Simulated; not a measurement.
# SiC: a jump of Li

How high is the barrier in SiC when interstitial Li hops to an equivalent place? Supercell of 32 sites with charge +1; relaxed ends, then a climbing-image band.

Program: an electronic-structure code. Level of theory: DFT PBE, scalar-relativistic, plane waves, PAW. These are calculated values, not measurements.

**What was measured.**

From “On-Demand CMOS-Compatible Fabrication of Ultrathin Self-Aligned SiC Nanowire Arrays”, 2018, pmc:6267454, for a powder of SiC: lattice constant a 4.3589 Å.

How close the calculation comes is told below.

### 1 The structure to begin with

It takes space group F-43m (No. 216, cubic). Conventional cell: a = 4.354 Å, b = 4.354 Å, c = 4.354 Å, α = 90.00°, β = 90.00°, γ = 90.00°. Si (site symmetry -43m) is surrounded by 4 C at 1.89 Å. C (site symmetry -43m) is surrounded by 4 Si at 1.89 Å.

As a file:

```cif
data_structure
_symmetry_space_group_name_H-M 'P 1'
_symmetry_Int_Tables_number 1
_cell_length_a 3.0787
_cell_length_b 3.0787
_cell_length_c 3.0787
_cell_angle_alpha 60.000
_cell_angle_beta 60.000
_cell_angle_gamma 60.000
_cell_volume 20.63
loop_
_atom_site_label
_atom_site_type_symbol
_atom_site_fract_x
_atom_site_fract_y
_atom_site_fract_z
_atom_site_occupancy
Si1 Si 0.25000 0.25000 0.25000 1
C1 C 0.00000 0.00000 0.00000 1
```

Source of the structure: the Materials Project (structure only).

### 2 Quick check of gap, pressure and forces

The input, input.yaml:

```yaml
crystal:
  lattice:
    - [0.0, 2.1769966238, 2.1769966238]
    - [2.1769966238, 0.0, 2.1769966238]
    - [2.1769966238, 2.1769966238, 0.0]
  atoms:
    - { symbol: Si, position: [0.25, 0.25, 0.25] }
    - { symbol: C, position: [0.0, 0.0, 0.0] }
basis:
  ecutwfc: 420
kpoints:
  mp_grid: { grid: [8, 8, 8] }
hamiltonian:
  xc: pbe
scf:
  occupations: { method: gaussian, width: 0.1 }
output:
  forces: true
  stress: true
  eigenvalues: true
```

On the command line:

```sh
$ dft run input.yaml --threads 4 --pin off --max-ram 10240MiB --backend cpu --events-out ev --progress --plain --runs-dir out
```

Standard output (excerpt; [...] marks lines left out):

```text
Warning: RAYON_NUM_THREADS=4 ignored (pool sized by the plan → 4); use --threads N
[...]
Pseudopotentials: kind: paw
Pseudopotential: Si, paw, valence charge 4, recommended cutoff 420 eV (normal), Si.paw
Pseudopotential: C, paw, valence charge 4, recommended cutoff 420 eV (normal), C.paw
Functional definition: PBE
[...]
Crystal: 2 atoms, lattice volume = 20.635 Å³
Basis set: ecut = 420 eV, 411 PW (Γ), exchange–correlation on 48×48×48 points (8 copies of the dense FFT grid, shifted against one another)
Bands: 8, of which v1, the nominal top of the filled ones, is band 4 counted from 1 (3 counted from 0)
Symmetry: 24 space group operations
Space group: F-43m (ITA 216), of the structure as read, at distance tolerance 2.7e-5 Å
[...]
SCF iter   6: F=-887.154671 eV  HF=-887.154671 eV  |F-HF|=3.84e-11  |Δ(HF+E_count)|=   1.17e-9  Δρ=4.15e-7  dr2=2.05e-11  ethr=1.35e-11  ⟨swp⟩=1.5  Hψ=702  notcnv=0
[...]
SCF converged after 6 iterations
Free energy (F): -887.154671 eV
[...]
E sigma→0 (E₀):  -887.154671 eV
Fermi energy:    10.193496 eV
[...]
--- Forces (eV/Å), atoms counted from 1 ---
  atom   1  Si    -0.00000000     0.00000000    -0.00000000
  atom   2  C      0.00000000    -0.00000000     0.00000000
[...]
--- Stress (GPa, compression-positive) ---
        3.896294       0.000000      -0.000000
       -0.000000       3.896294       0.000000
        0.000000       0.000000       3.896294
  P = ⅓ Tr σ = 3.8963 GPa (38.963 kbar)
--- Band table (eV; the first three rows and the last of 29) ---
  k-point 0: bands = ["-5.9106", "9.5154", "9.5154", "9.5154", "15.7611", "16.8434", "16.8434", "16.8434"]
[...]
```

Run time: 0.27 s. Hardware: 4 threads of Arm Neoverse V2, shared host; peak memory 0.25 GiB.

The probe gives pressure 3.9 GPa, largest force 0.00 eV/Å, gap on this mesh 1.36 eV. The gap decides the next run's mesh: 10×10×10 points and a smearing of 0.02 eV.

### 3 The relaxation

input.yaml, as its differences from that of step 2:

```diff
@@ -11,3 +11,3 @@
 kpoints:
-  mp_grid: { grid: [8, 8, 8] }
+  mp_grid: { grid: [10, 10, 10] }
 hamiltonian:
@@ -15,3 +15,3 @@
 scf:
-  occupations: { method: gaussian, width: 0.1 }
+  occupations: { method: gaussian, width: 0.02 }
 output:
@@ -20 +20,10 @@
   eigenvalues: true
+  write_density: true
+  write_potential: true
+  elf: true
+  volumetric_format: npy
+relax:
+  adjacent_minimum: "off"
+  f_tol: 0.005
+  max_steps: 80
+  cell: { stress_tol: 0.05 }
```

On the command line:

```sh
$ dft run input.yaml --threads 4 --pin off --max-ram 10240MiB --backend cpu --events-out ev --progress --plain --runs-dir out
```

Standard output:

```text
Warning: RAYON_NUM_THREADS=4 ignored (pool sized by the plan → 4); use --threads N
Engine: dft, aarch64-unknown-linux-gnu
[... 4 set-up lines as earlier in the session ...]
  parameter kappa = 0.804
  parameter beta = 0.06672455060314922
  exchange = pbe_x(kappa = kappa, mu = beta*pi^2/3)
  correlation = pbe_c(beta = beta)
Crystal: 2 atoms, lattice volume = 20.635 Å³
Basis set: ecut = 420 eV, 411 PW (Γ), exchange–correlation on 48×48×48 points (8 copies of the dense FFT grid, shifted against one another)
Bands: 8, of which v1, the nominal top of the filled ones, is band 4 counted from 1 (3 counted from 0)
[... 2 set-up lines as earlier in the session ...]
k-points: 47 of 1000 (time reversal used)
Non-local potential: Si, projectors of the file, l = 0: 2, l = 1: 2, l = 2: 2
Non-local potential: C, projectors of the file, l = 0: 2, l = 1: 2, l = 2: 1
PAW form: soft (Blöchl's): semilocal exchange-correlation on the pseudo side does not see the compensation charge
PAW one-centre angular grid: Si, 110 points (default); XC on 64 Gauss nodes
PAW one-centre angular grid: C, 110 points (default); XC on 64 Gauss nodes
Initial density: superposition of atomic densities (neutral atoms: chi_scale 0, normalization atom), corrected by the library's trained network
Initial wavefunctions: pseudopotential atomic-orbital guess
Functional: x = pbe(κ = 0.804, μ = 0.2195149727645171), c = pbe(β = 0.06672455060314922)
SCF iter   1: F=—  HF=-887.155704 eV  |F-HF|=—  |Δ(HF+E_count)|=         —  Δρ=2.24e-3  dr2=1.05e-3  ethr=1.77e-3  ⟨swp⟩=6.1  Hψ=3154  notcnv=0
preconditioner: auto → none  [insulator: Δε(μ)=1.334 eV  Ē_g=14.065 eV  σ=0.020 eV  W_gap=1.00  n_scr=0 (ndim 8)  ℏωp=23.1 eV  f_vac=0.000  D(μ)=0.00/eV (n_scr^D=0)  ε∞_Penn≈3.7]
SCF iter   2: F=—  HF=-887.155695 eV  |F-HF|=—  |Δ(HF+E_count)|=   9.22e-6  Δρ=8.34e-4  dr2=8.92e-5  ethr=1.32e-5  ⟨swp⟩=2.4  Hψ=1068  notcnv=0
SCF iter   3: F=—  HF=-887.155707 eV  |F-HF|=—  |Δ(HF+E_count)|=   1.20e-5  Δρ=3.58e-4  dr2=6.41e-6  ethr=1.11e-6  ⟨swp⟩=2.6  Hψ=558  notcnv=0
SCF iter   4: F=—  HF=-887.155733 eV  |F-HF|=—  |Δ(HF+E_count)|=   2.62e-5  Δρ=4.16e-5  dr2=3.06e-7  ethr=8.01e-8  ⟨swp⟩=2.1  Hψ=550  notcnv=0
iter 5 did not close the SCF: its close was put off for the readings that it lacked (scf_convergence_deferred on its scf_iter line)
SCF iter   5: F=-887.155733 eV  HF=-887.155733 eV  |F-HF|=1.82e-9  |Δ(HF+E_count)|=   1.54e-7  Δρ=2.93e-6  dr2=7.33e-10  ethr=3.82e-9  ⟨swp⟩=2.2  Hψ=550  notcnv=0
SCF iter   6: F=-887.155733 eV  HF=-887.155733 eV  |F-HF|=3.21e-11  |Δ(HF+E_count)|=   2.11e-9  Δρ=3.22e-7  dr2=9.19e-12  ethr=9.16e-12  ⟨swp⟩=4.4  Hψ=1685  notcnv=0
SCF 1 converged in 6 iterations: F = -887.155733 eV  dr2 = 9.19e-12
relax step   1: F+E_penalty+E_count = -887.15573332 eV  Δ(F+E_penalty+E_count) = +0.000e0 eV  max|allowed force component| = 3.516e-16 eV/Å  Δτ_max = 0.0000 Å  P = +3.896 GPa  Ω = 20.635 Å³  (6 SCF iters, accepted)
Crystal: 2 atoms, lattice volume = 20.826 Å³
Initial density: handed on by an earlier stage of this run
Initial wavefunctions: those handed on with the density
iter 1 solved again at ethr=1.75e-5 eV; its pass at ethr=3.10e-3 eV (dr2=1.40e-3 eV) is discarded
SCF iter   1: F=—  HF=-887.159203 eV  |F-HF|=—  |Δ(HF+E_count)|=         —  Δρ=2.31e-3  dr2=1.38e-3  ethr=1.75e-5  ⟨swp⟩=1.0  Hψ=3121  notcnv=0
preconditioner: auto → none  [insulator: Δε(μ)=1.337 eV  Ē_g=13.978 eV  σ=0.020 eV  W_gap=1.00  n_scr=0 (ndim 8)  ℏωp=23.0 eV  f_vac=0.000  D(μ)=0.00/eV (n_scr^D=0)  ε∞_Penn≈3.7]
SCF iter   2: F=—  HF=-887.158797 eV  |F-HF|=—  |Δ(HF+E_count)|=   4.05e-4  Δρ=5.88e-4  dr2=6.08e-5  ethr=1.72e-5  ⟨swp⟩=2.4  Hψ=724  notcnv=0
SCF iter   3: F=—  HF=-887.158781 eV  |F-HF|=—  |Δ(HF+E_count)|=   1.59e-5  Δρ=1.75e-4  dr2=5.72e-6  ethr=7.60e-7  ⟨swp⟩=2.5  Hψ=538  notcnv=0
SCF iter   4: F=-887.158781 eV  HF=-887.158781 eV  |F-HF|=4.67e-8  |Δ(HF+E_count)|=   3.37e-7  Δρ=2.21e-5  dr2=6.66e-8  ethr=2.50e-9  ⟨swp⟩=6.0  Hψ=2048  notcnv=0
SCF 2 converged in 4 iterations: F = -887.158781 eV  dr2 = 6.66e-8
relax step   2: F+E_penalty+E_count = -887.15878111 eV  Δ(F+E_penalty+E_count) = -3.048e-3 eV  max|allowed force component| = 6.014e-17 eV/Å  Δτ_max = 0.0000 Å  P = +1.805 GPa  Ω = 20.826 Å³  energy of the carried Pulay correction = -3.399e-4 eV  (4 SCF iters, dr2 threshold 2.00e-7 eV, accepted)
Crystal: 2 atoms, lattice volume = 20.994 Å³
iter 1 solved again at ethr=1.33e-5 eV; its pass at ethr=3.10e-3 eV (dr2=1.06e-3 eV) is discarded
SCF iter   1: F=—  HF=-887.159762 eV  |F-HF|=—  |Δ(HF+E_count)|=         —  Δρ=2.00e-3  dr2=1.04e-3  ethr=1.33e-5  ⟨swp⟩=1.0  Hψ=3117  notcnv=0
preconditioner: auto → none  [insulator: Δε(μ)=1.348 eV  Ē_g=13.906 eV  σ=0.020 eV  W_gap=1.00  n_scr=0 (ndim 8)  ℏωp=22.9 eV  f_vac=0.000  D(μ)=0.00/eV (n_scr^D=0)  ε∞_Penn≈3.7]
SCF iter   2: F=—  HF=-887.159458 eV  |F-HF|=—  |Δ(HF+E_count)|=   3.04e-4  Δρ=5.22e-4  dr2=4.84e-5  ethr=1.31e-5  ⟨swp⟩=2.4  Hψ=722  notcnv=0
SCF iter   3: F=—  HF=-887.159447 eV  |F-HF|=—  |Δ(HF+E_count)|=   1.10e-5  Δρ=1.57e-4  dr2=4.64e-6  ethr=6.05e-7  ⟨swp⟩=2.5  Hψ=540  notcnv=0
SCF iter   4: F=-887.159447 eV  HF=-887.159447 eV  |F-HF|=4.25e-8  |Δ(HF+E_count)|=   9.90e-8  Δρ=2.03e-5  dr2=5.63e-8  ethr=2.50e-9  ⟨swp⟩=6.0  Hψ=2025  notcnv=0
SCF 3 converged in 4 iterations: F = -887.159447 eV  dr2 = 5.63e-8
relax step   3: F+E_penalty+E_count = -887.15944680 eV  Δ(F+E_penalty+E_count) = -6.657e-4 eV  max|allowed force component| = 1.133e-16 eV/Å  Δτ_max = 0.0000 Å  P = +0.043 GPa  Ω = 20.994 Å³  energy of the carried Pulay correction = -6.361e-4 eV  (4 SCF iters, dr2 threshold 2.00e-7 eV, accepted)
[... 9 lines left out ...]
relax step   4: F+E_penalty+E_count = -887.16010294 eV  Δ(F+E_penalty+E_count) = -6.561e-4 eV  max|allowed force component| = 7.401e-17 eV/Å  Δτ_max = 0.0000 Å  P = +0.097 GPa  Ω = 20.994 Å³  stress off target by 9.72e-2 GPa  SCF on the basis re-selected at this cell (its energy is not comparable with the rows above)  (5 SCF iters)
[... 8 lines left out ...]
relax step   5: F+E_penalty+E_count = -887.16008915 eV  Δ(F+E_penalty+E_count) = +1.379e-5 eV  max|allowed force component| = 1.550e-16 eV/Å  Δτ_max = 0.0000 Å  P = +0.002 GPa  Ω = 21.003 Å³  energy of the carried Pulay correction = -1.668e-5 eV  (3 SCF iters, dr2 threshold 2.36e-8 eV, accepted)
iter 1 solved again at ethr=1.10e-7 eV; its pass at ethr=3.10e-3 eV (dr2=8.80e-6 eV) is discarded
SCF iter   1: F=—  HF=-887.160150 eV  |F-HF|=—  |Δ(HF+E_count)|=         —  Δρ=1.10e-5  dr2=1.45e-8  ethr=1.10e-7  ⟨swp⟩=3.0  Hψ=4194  notcnv=0
preconditioner: auto → none  [insulator: Δε(μ)=1.373 eV  Ē_g=13.910 eV  σ=0.020 eV  W_gap=1.00  n_scr=0 (ndim 8)  ℏωp=22.9 eV  f_vac=0.000  D(μ)=0.00/eV (n_scr^D=0)  ε∞_Penn≈3.7]
SCF iter   2: F=—  HF=-887.160152 eV  |F-HF|=—  |Δ(HF+E_count)|=   2.60e-6  Δρ=5.57e-6  dr2=3.49e-9  ethr=1.81e-10  ⟨swp⟩=2.5  Hψ=566  notcnv=0
SCF iter   3: F=—  HF=-887.160152 eV  |F-HF|=—  |Δ(HF+E_count)|=   1.22e-9  Δρ=9.84e-7  dr2=1.95e-10  ethr=4.36e-11  ⟨swp⟩=2.5  Hψ=580  notcnv=0
SCF iter   4: F=—  HF=-887.160152 eV  |F-HF|=—  |Δ(HF+E_count)|=  5.14e-11  Δρ=4.20e-7  dr2=2.62e-11  ethr=2.44e-12  ⟨swp⟩=2.0  Hψ=521  notcnv=0
SCF iter   5: F=-887.160152 eV  HF=-887.160152 eV  |F-HF|=2.27e-13  |Δ(HF+E_count)|=  1.71e-12  Δρ=1.08e-7  dr2=1.64e-12  ethr=1.00e-12  ⟨swp⟩=5.0  Hψ=1316  notcnv=0
SCF 6 converged in 5 iterations: F = -887.160152 eV  dr2 = 1.64e-12
relax step   6: F+E_penalty+E_count = -887.16015223 eV  Δ(F+E_penalty+E_count) = -6.308e-5 eV  max|allowed force component| = 6.476e-17 eV/Å  Δτ_max = 0.0000 Å  P = +0.004 GPa  Ω = 21.003 Å³  stress off target by 3.58e-3 GPa  SCF on the basis re-selected at this cell (its energy is not comparable with the rows above)  (5 SCF iters)
basis re-selected at this cell: Δ(F+E_penalty+E_count) = -6.308e-5 eV, ΔP = +0.001 GPa vs the last step (what re-selecting the basis moved, of the pressure what is left beyond the Pulay correction that the steps carried, after the strain that the cell walked since its last selection, with what the two solves' SCF thresholds leave and, on support functions, any second-order correction that the steps lacked; it is no measure of the basis error at this ecutwfc). This SCF's stress stands 3.58e-3 GPa from its target on what of the cell is left free (relax.cell.stress_tol is 5.00e-2 GPa) and its largest allowed force component is 6.48e-17 eV/Å (relax.f_tol is 5.00e-3 eV/Å): within both
SCF converged after 5 iterations
Free energy (F): -887.160152 eV
Harris-Foulkes:  -887.160152 eV  (|F-HF|=2.27e-13)
Internal energy: -887.160152 eV  (E = F + TS)
E sigma→0 (E₀):  -887.160152 eV
Fermi energy:    9.979345 eV
--- Per-component energies (eV) ---
  E_band       = 27.509011
  E_kinetic    = 134.918400
  E_local      = -105.317687  (includes V_loc(G=0)·N_el)
  E_nonlocal   = 51.664507
  E_hartree    = 32.204288
  E_xc         = -105.237077
  E_vxc        = -109.023309  (∫ρ·V_xc dr)
  E_paw        = -612.021504  (= ΣΔE_a)
  E_vpaw       = -9.141486  (= ΣTr[D̂ρ^β])
  E_aug_tail   = 0.000011  (compensation charges beyond the density's cutoff)
  E_ewald      = -283.371090
  E_smearing   = -0.000000  (= −TS)
  E_closure    = 0.000000  (closes the sum)
  Σ components = -887.160152   (vs F -887.160152, Δ=0.00e0)
--- Forces (eV/Å), atoms counted from 1 ---
  atom   1  Si     0.00000000     0.00000000     0.00000000
  atom   2  C     -0.00000000    -0.00000000    -0.00000000
  max |Σ_I F_I| component: 2.31e-17 eV/Å
--- Stress (GPa, compression-positive) ---
        0.003576       0.000000      -0.000000
        0.000000       0.003576       0.000000
       -0.000000       0.000000       0.003576
  P = ⅓ Tr σ = 0.0036 GPa (0.036 kbar)
--- Band table (eV; the first three rows and the last of 47) ---
  k-point 0: bands = ["-5.9943", "9.2929", "9.2929", "9.2929", "15.3327", "16.4997", "16.4997", "16.4997"]
  k-point 1: bands = ["-5.8012", "8.2860", "9.1597", "9.1597", "15.6210", "16.7403", "16.7403", "16.7497"]
  k-point 2: bands = ["-5.2307", "6.1804", "8.8538", "8.8538", "15.3577", "17.1017", "17.1017", "17.9283"]
  k-point 46: bands = ["-0.8456", "2.1836", "4.5598", "4.7768", "13.9578", "17.2492", "19.1946", "20.3621"]
--- Relaxed structure (4 steps of the walk, 4 accepted, 2 SCFs on fresh bases) ---
  F+E_penalty+E_count = -887.16015223 eV   max|allowed force component| = 6.476e-17 eV/Å   (the final SCF, on the basis selected at the relaxed cell)
  cell:  # Å, volume = 21.0030 Å³
    - [-4.585834829606033e-34, 2.1898629703486905, 2.1898629703486905]
    - [2.1898629703486905, 5.85967783782993e-34, 2.1898629703486905]
    - [2.1898629703486905, 2.1898629703486905, 2.5158399412421977e-33]
  atoms:
    - { symbol: Si, position: [0.24999999999999997, 0.24999999999999997, 0.24999999999999997] }
    - { symbol: C, position: [-3.9257360506607305e-34, 3.8151519365576116e-34, 5.031577191691922e-34] }
```

Wall time 2 s (4 threads of Arm Neoverse V2, shared host); peak memory 0.28 GiB.

The steps of the relaxation:

```csv
step,energy from step 1 (eV/cell),largest force component (eV/Å),pressure (GPa),volume (Å³)
1,0.0000,0.0000,3.90,20.63
2,-0.0030,0.0000,1.81,20.83
3,-0.0037,0.0000,0.04,20.99
4,-0.0044,0.0000,0.10,20.99
5,-0.0044,0.0000,0.00,21.00
6,-0.0044,0.0000,0.00,21.00
```

Step 1 is the start. Steps 4, 6 each repeat the geometry before them on a plane-wave basis chosen anew, so the energy can jump there without any move.

Lengths and angles in the start's conventional setting:

|  | before | after | change |
| --- | --- | --- | --- |
| a (Å) | 4.354 | 4.380 | +0.6 % |
| b (Å) | 4.354 | 4.380 | +0.6 % |
| c (Å) | 4.354 | 4.380 | +0.6 % |
| volume (Å³/atom) | 10.32 | 10.50 | +1.8 % |
| shortest distance (Å) | 1.885 | 1.896 | +0.6 % |
| space group (0.01 Å) | F-43m | F-43m | same |

The run keeps the 24 symmetry operations of the start, so it could not have lowered the symmetry.

Axes a, b and c in the maps are those of this run's conventional cell (a, b, c = 4.380, 4.380, 4.380 Å).

Density in a lattice plane of the grid's cell (edges 4.38 and 4.38 Å, at 0.000 of the third edge), which holds C.

Ten even steps from '0' (0.06 e/Å³) to '9' (1.80 e/Å³):
```
998642100000000000124689
886532100000000000123568
554321100000000000112345
332211110000000001111223
111111111111111111111111
000001111223332211110000
000000112345554321100000
000000123568886532100000
000000124689998642100000
000000124799999742100000
000000124689998642100000
000000123568886532100000
000000112345554321100000
000001111223332211110000
111111111111111111111111
332211110000000001111223
554321100000000000112345
886532100000000000123568
998642100000000000124689
999742100000000000124799
```
Columns run along the first of these edges and rows up along the second, over one cell in 24 and 20 even steps from the bottom left corner. Atoms in the plane (fractional): C at (0.00, 0.00), C at (0.50, 0.50).

ELF in the same plane.

Values, 12 rows by 12 columns:
```
0.41 0.68 0.79 0.60 0.24 0.09 0.06 0.09 0.24 0.60 0.79 0.68
0.76 0.79 0.73 0.47 0.26 0.24 0.26 0.24 0.26 0.47 0.73 0.79
0.62 0.60 0.47 0.36 0.47 0.60 0.62 0.60 0.47 0.36 0.47 0.60
0.26 0.24 0.26 0.47 0.73 0.79 0.76 0.79 0.73 0.47 0.26 0.24
0.06 0.09 0.24 0.60 0.79 0.68 0.41 0.68 0.79 0.60 0.24 0.09
0.04 0.06 0.26 0.62 0.76 0.41 0.01 0.41 0.76 0.62 0.26 0.06
0.06 0.09 0.24 0.60 0.79 0.68 0.41 0.68 0.79 0.60 0.24 0.09
0.26 0.24 0.26 0.47 0.73 0.79 0.76 0.79 0.73 0.47 0.26 0.24
0.62 0.60 0.47 0.36 0.47 0.60 0.62 0.60 0.47 0.36 0.47 0.60
0.76 0.79 0.73 0.47 0.26 0.24 0.26 0.24 0.26 0.47 0.73 0.79
0.41 0.68 0.79 0.60 0.24 0.09 0.06 0.09 0.24 0.60 0.79 0.68
0.01 0.41 0.76 0.62 0.26 0.06 0.04 0.06 0.26 0.62 0.76 0.41
```
Columns run along the first of these edges and rows up along the second, over one cell in 12 and 12 even steps from the bottom left corner. Atoms in the plane (fractional): C at (0.00, 0.00), C at (0.50, 0.50).

Both are smooth fields of the valence electrons: close to the nuclei they are not physical.

Maxima of ELF outside the ion cores: 0.93 on the Si–C line, 0.9 Å from Si.

### 4 Changed: xc revpbe, occupations.width 0.2

The input, input.yaml:

```yaml
crystal:
  lattice:
    - [0.0, 2.1898629703, 2.1898629703]
    - [2.1898629703, 0.0, 2.1898629703]
    - [2.1898629703, 2.1898629703, 0.0]
  atoms:
    - { symbol: Si, position: [0.25, 0.25, 0.25] }
    - { symbol: C, position: [0.0, 0.0, 0.0] }
basis:
  ecutwfc: 420
kpoints:
  mp_grid: { grid: [10, 10, 10] }
hamiltonian:
  xc: revpbe
scf:
  occupations: { method: gaussian, width: 0.2 }
output:
  forces: true
  eigenvalues: true
  stress: true
```

On the command line:

```sh
$ dft run input.yaml --threads 4 --pin off --max-ram 10240MiB --backend cpu --events-out ev --progress --plain --runs-dir out
```

Standard output (excerpt; [...] marks lines left out):

```text
Warning: RAYON_NUM_THREADS=4 ignored (pool sized by the plan → 4); use --threads N
[...]
[... 3 set-up lines as earlier in the session ...]
Functional definition: revPBE
[...]
Crystal: 2 atoms, lattice volume = 21.003 Å³
[...]
--- Forces (eV/Å), atoms counted from 1 ---
  atom   1  Si    -0.00000000     0.00000000    -0.00000000
  atom   2  C      0.00000000    -0.00000000     0.00000000
[...]
--- Stress (GPa, compression-positive) ---
        2.401378      -0.000000      -0.000000
       -0.000000       2.401378       0.000000
       -0.000000       0.000000       2.401378
  P = ⅓ Tr σ = 2.4014 GPa (24.014 kbar)
--- Band table (eV; the first three rows and the last of 47) ---
  k-point 0: bands = ["-5.9406", "9.3707", "9.3707", "9.3707", "15.4130", "16.6085", "16.6085", "16.6085"]
[...]
```

Run time: 0.38 s. Hardware: 4 threads of Arm Neoverse V2, shared host; peak memory 0.26 GiB.

| run | ending | energy change | pressure (GPa) | gap (eV) | force (eV/Å) | cycles | time |
| --- | --- | --- | --- | --- | --- | --- | --- |
| step 3 | converged | - | 0.0 | 1.37 | 0.00 | - | 2 s |
| variant | converged | not comparable | 2.4 | 1.38 | 0.00 | 6 | 0.38 s |

Total energies don't compare across a change of functional; the pressure goes from 0.0 to 2.4 GPa. The smearing changed too.

(Continued in part 2 of 2.)
